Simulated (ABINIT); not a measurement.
# CoIr (R-3m) in ABINIT: Hubbard U by linear response with LDA+U

Aim: the Hubbard U by linear response of CoIr with LDA+U.

Program: ABINIT 10.8.3 (patched build). These are calculated values, not measurements. Logs are shortened: lines on timing, memory, paths and dates and some standing lists are left out, and cuts for length are marked. The log counts tension as positive stress, the text compression.

### Step 1. The crystal as given

Symmetry: R-3m, No. 166, trigonal system. Conventional cell: a = 2.648 Å, b = 2.648 Å, c = 12.494 Å, α = 90.00°, β = 90.00°, γ = 120.00°. Around Ir (site symmetry -3m) lie 6 Co at 2.58 Å and 6 Ir at 2.65 Å. Around Co (site symmetry -3m) lie 6 Ir at 2.58 Å and 6 Co at 2.65 Å.

The cell comes from a database or a generator and needn't be the stable form of this composition.

### Step 2. Hubbard U by linear response, LDA+U, collinear spin, ferromagnetic start

Contents of run.abi:

```
ndtset 4

pp_dirpath "./"
pseudos "Ir.LDA_PW-JTH.xml, Co.LDA_PW-JTH.xml"

structure "poscar:POSCAR"
natom 2

ecut 22.0
pawecutdg 44.0

kptopt 2
ngkpt 6 6 6
nshiftk 1
shiftk 0.0 0.0 0.0

ixc 7

nband 21
occopt 7
tsmear 0.00734986

nsppol 2
spinat
     0.0000000000     0.0000000000     0.6000000000
     0.0000000000     0.0000000000     2.0000000000
nsym 1

usepawu 1
lpawu 2 -1
upawu 4.0 0.0 eV
jpawu 0.0 0.0 eV
dmatpuopt 3

nstep 120
tolvrs 1.0e-9

prteig 0
prtebands 0
prtden 0
prtwf 0

irdwfk 1
macro_uj 1
pawujat 1
pawujv1 -0.15 eV
pawujv2 -0.05 eV
pawujv3 0.05 eV
pawujv4 0.15 eV
```

Contents of POSCAR:

```
CoIr
1.0
    1.3242119532      0.7645341276      4.1647751762
   -1.3242119532      0.7645341276      4.1647751762
    0.0000000000     -1.5290682553      4.1647751762
Ir Co
1 1
Direct
    0.5000000000      0.5000000000      0.5000000000  Ir
    0.0000000000      0.0000000000      0.0000000000  Co
```

Contents of gs.abi:

```
pp_dirpath "./"
pseudos "Ir.LDA_PW-JTH.xml, Co.LDA_PW-JTH.xml"

structure "poscar:POSCAR"
natom 2

ecut 22.0
pawecutdg 44.0

kptopt 2
ngkpt 6 6 6
nshiftk 1
shiftk 0.0 0.0 0.0

ixc 7

nband 21
occopt 7
tsmear 0.00734986

nsppol 2
spinat
     0.0000000000     0.0000000000     0.6000000000
     0.0000000000     0.0000000000     2.0000000000
nsym 1

usepawu 1
lpawu 2 -1
upawu 4.0 0.0 eV
jpawu 0.0 0.0 eV
dmatpuopt 3

nstep 120
tolvrs 1.0e-9

prteig 0
prtebands 0
prtden 0
```

Potentials or basis: JTH PAW LDA v2.0.

Command:

```bash
$ abinit gs.abi > log 2>&1
$ ln -s gso_WFK runi_DS1_WFK
$ ln -s gso_WFK runi_DS2_WFK
$ ln -s gso_WFK runi_DS3_WFK
$ ln -s gso_WFK runi_DS4_WFK
$ abinit run.abi > log 2>&1
$ lruj runo_DS1_LRUJ.nc runo_DS2_LRUJ.nc runo_DS3_LRUJ.nc runo_DS4_LRUJ.nc > lruj.log 2>&1
```

run.abo:

```text
.Version 10.8.3 of ABINIT
 DATASET    1 : space group P1 (#  1); Bravais aP (primitive triclinic)
================================================================================
 Values of the parameters that define the memory need for DATASET  1.
     intxc =       0    ionmov =       0      iscf =      17    lmnmax =      18
     lnmax =       6     mgfft =      36  mpssoang =       3    mqgrid =    3001
     natom =       2  nloc_mem =       2    nspden =       2   nspinor =       1
    nsppol =       2      nsym =       1    n1xccc =       1    ntypat =       2
    occopt =       7   xclevel =       1
       mpw =         852          nfft =       46656          nkpt =         112
 PAW method is used; the additional fine FFT grid is defined by:
   mgfftf=        54    nfftf =    157464
================================================================================
================================================================================
[... 29 lines left out ...]
 DATASET    4 : space group P1 (#  1); Bravais aP (primitive triclinic)
================================================================================
 Values of the parameters that define the memory need for DATASET  4.
     intxc =       0    ionmov =       0      iscf =      17    lmnmax =      18
     lnmax =       6     mgfft =      36  mpssoang =       3    mqgrid =    3001
     natom =       2  nloc_mem =       2    nspden =       2   nspinor =       1
    nsppol =       2      nsym =       1    n1xccc =       1    ntypat =       2
    occopt =       7   xclevel =       1
       mpw =         852          nfft =       46656          nkpt =         112
 PAW method is used; the additional fine FFT grid is defined by:
   mgfftf=        54    nfftf =    157464
================================================================================
================================================================================

--------------------------------------------------------------------------------
------------- Echo of variables that govern the present computation ------------
--------------------------------------------------------------------------------
 -outvars: echo values of preprocessed input variables --------
            acell      1.0000000000E+00  1.0000000000E+00  1.0000000000E+00 Bohr
              amu      1.92220000E+02  5.89332000E+01
         atvshift1      -0.00551   -0.00551   -0.00551   -0.00551   -0.00551
                        -0.00551   -0.00551   -0.00551   -0.00551   -0.00551
                         0.00000    0.00000    0.00000    0.00000    0.00000
                         0.00000    0.00000    0.00000    0.00000    0.00000
         atvshift2      -0.00184   -0.00184   -0.00184   -0.00184   -0.00184
                        -0.00184   -0.00184   -0.00184   -0.00184   -0.00184
                         0.00000    0.00000    0.00000    0.00000    0.00000
                         0.00000    0.00000    0.00000    0.00000    0.00000
         atvshift3       0.00184    0.00184    0.00184    0.00184    0.00184
                         0.00184    0.00184    0.00184    0.00184    0.00184
                         0.00000    0.00000    0.00000    0.00000    0.00000
                         0.00000    0.00000    0.00000    0.00000    0.00000
[... 263 lines left out ...]

 chkinp: Checking input parameters for consistency, jdtset=   1.

 chkinp: Checking input parameters for consistency, jdtset=   2.
[... 34 lines left out ...]
 getcut: wavevector=  0.0000  0.0000  0.0000  ngfft=  54  54  54
         ecut(hartree)=     44.000   => boxcut(ratio)=   2.15724

--- Pseudopotential description ------------------------------------------------
- pspini: atom type   1  psp file is ./Ir.LDA_PW-JTH.xml
 Pseudopotential format is: paw10
 basis_size (lnmax)=  6 (lmn_size= 18), orbitals=   0   0   1   1   2   2
 Spheres core radius: rc_sph= 2.51065676
 Shapefunction is SIN type: shapef(r)=[sin(pi*r/rshp)/(pi*r/rshp)]**2
 Radius for shape functions =  2.20407242
 Compensation charge density is not taken into account in XC energy/potential

- pspini: atom type   2  psp file is ./Co.LDA_PW-JTH.xml
 Pseudopotential format is: paw10
 basis_size (lnmax)=  6 (lmn_size= 18), orbitals=   0   0   1   1   2   2
 Spheres core radius: rc_sph= 2.10903434
 Shapefunction is SIN type: shapef(r)=[sin(pi*r/rshp)/(pi*r/rshp)]**2
 Radius for shape functions =  1.60384542
 Compensation charge density is not taken into account in XC energy/potential

   1.56093383E+03                                ecore*ucvol(ha*bohr**3)
--------------------------------------------------------------------------------

-inwffil : will read wavefunctions from disk file runi_DS1_WFK

 ******************************************
 DFT+U Method used: FLL
 ******************************************
[... 1061 lines left out ...]
-Cartesian components of stress tensor (GPa)         [Pressure= -1.0949E+01 GPa]
- sigma(1 1)=  9.99879766E+00  sigma(3 2)= -7.54543342E-07
- sigma(2 2)=  9.99879657E+00  sigma(3 1)=  1.13537849E-05
- sigma(3 3)=  1.28501525E+01  sigma(2 1)=  1.58505657E-06

== END DATASET(S) ==============================================================
================================================================================

 -outvars: echo values of variables after computation  --------
            acell      1.0000000000E+00  1.0000000000E+00  1.0000000000E+00 Bohr
           etotal1    -2.2376003794E+02
           etotal2    -2.2373574246E+02
           etotal3    -2.2371153660E+02
           etotal4    -2.2368742001E+02
            fcart1    -1.3478024420E-09 -1.7735899965E-09  4.7027770468E-08
                       1.3478024420E-09  1.7735899965E-09 -4.7027770468E-08
            fcart2     2.1295963582E-09  4.8260300120E-09 -5.3526423445E-08
                      -2.1295963582E-09 -4.8260300120E-09  5.3526423445E-08
            fcart3     1.1675864421E-10  7.6126164594E-10 -2.0044897107E-07
                      -1.1675864421E-10 -7.6126164594E-10  2.0044897107E-07
            fcart4     1.7147576362E-09  1.3232920300E-09 -3.9511856695E-10
                      -1.7147576362E-09 -1.3232920300E-09  3.9511856695E-10
            rprim      2.5023979242E+00  1.4447601151E+00  7.8702844590E+00
                      -2.5023979242E+00  1.4447601151E+00  7.8702844590E+00
                       0.0000000000E+00 -2.8895202303E+00  7.8702844590E+00
           strten1     3.7914679581E-04  3.7914673157E-04  4.6604933867E-04
                       2.7490261502E-11 -4.0682285957E-14 -2.1276893963E-11
           strten2     3.6611791775E-04  3.6611776144E-04  4.5681070849E-04
                      -2.0812446189E-11 -1.2552469440E-10 -1.1245945639E-10
           strten3     3.5302294136E-04  3.5302274769E-04  4.4708253205E-04
                       2.4932141687E-10  1.6345715333E-10 -1.1463660270E-11
           strten4     3.3985222482E-04  3.3985218788E-04  4.3676780725E-04
                      -2.5646406927E-11  3.8590730371E-10  5.3874977878E-11
           xangst      0.0000000000E+00 -5.0000059476E-11  6.2471627643E+00
                       0.0000000000E+00  0.0000000000E+00  0.0000000000E+00
             xred      5.0000000000E-01  5.0000000000E-01  5.0000000000E-01
                       0.0000000000E+00  0.0000000000E+00  0.0000000000E+00
 Calculation completed.
```

Run time: 32 min. Hardware: 1 thread of Arm Neoverse V1, shared host; peak memory 0.25 GiB.

Results:

- Free energy: -6087.8301 eV
- Band gap on the k mesh: none (metal or under the smearing width)
- Net moment: 2.25 μB per cell
- Site moments: Ir +0.67; Co +1.63 μB
- Hubbard U from linear response: 2.60 eV

Eigenvalues of the final occupation matrices:
```
  site  spin  trace               eigenvalues
atom 1     1   3.65  0.69 0.69 0.70 0.79 0.79
atom 1     2   2.94  0.56 0.56 0.59 0.62 0.62
```

Caveat: the k mesh is coarse (spacing up to 0.46 Å⁻¹), so the values aren't converged; the shifted atom has its images in every cell, so this scalar value isn't converged in cell size and belongs to these projectors alone; the cutoff is too short for stress, so the log's stress isn't used; the U is typed as a test and isn't derived for this compound; the atomic spheres overlap.
